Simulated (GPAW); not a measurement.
Crystal: CrN2.

```
Cr N
1.0
     3.90179    0.00000    0.00000
     0.00000    4.80951    0.00000
     0.00000    0.00000    2.78417
Cr N
2 4
Direct
  0.00000 0.00000 0.00000
  0.50000 0.50000 0.50000
  0.86617 0.58878 0.00000
  0.13383 0.41123 0.00000
  0.36617 0.91122 0.50000
  0.63383 0.08878 0.50000
```

The cell comes from a database or a generator and needn't be the stable form of this composition.

Program: GPAW 26.7.0. Alike in all runs: spin collinear, ferromagnetic start; cell as given; smearing fermi-dirac 0.05 eV.

Problem. Order these runs on this cell by their pressure, lowest first.
A. level PBEsol; potentials or basis PAW data sets generated in the run's folder for this functional, pw; k mesh 5 × 4 × 6; cutoff (eV) 800; maxiter 150; band path GXSYGZURTZ,YT,UX,SR; band points 100; mesh quality coarse
B. level LDA; potentials or basis the program's PAW data sets (release 1.2.1) made for this functional, pw; k mesh 5 × 4 × 7; cutoff (eV) 600; maxiter 120; convergence default; mesh quality not flagged
C. level LDA; potentials or basis the program's PAW data sets (release 1.2.1) made for this functional, pw; k mesh 5 × 4 × 6; cutoff (eV) 800; maxiter 150; band path GXSYGZURTZ,YT,UX,SR; band points 100; mesh quality coarse

Solution. B (-28.7 GPa), C (-17.8 GPa), A (-8.1 GPa).

Caveats: some runs use coarse meshes; only a ferromagnetic start was run, and an antiferromagnetic order may lie lower in energy; the cutoff is short for stress and forces, so pressures can be off by a GPa or more (some runs); the pressure on the cell as given is tens of GPa (some runs).

Not every run made on this cell is shown here.

Wall time of the runs with 6 atoms in the input: LDA single point, 2.2 min on one thread of Arm Neoverse V1; PBEsol band structure, 4.2 min on one thread of Intel Xeon 6975P-C (Granite Rapids); LDA band structure, 5.4 min on one thread of Intel Xeon 6975P-C (Granite Rapids). This isn't a like-for-like benchmark. The hosts were shared with other jobs, which can slow a run.
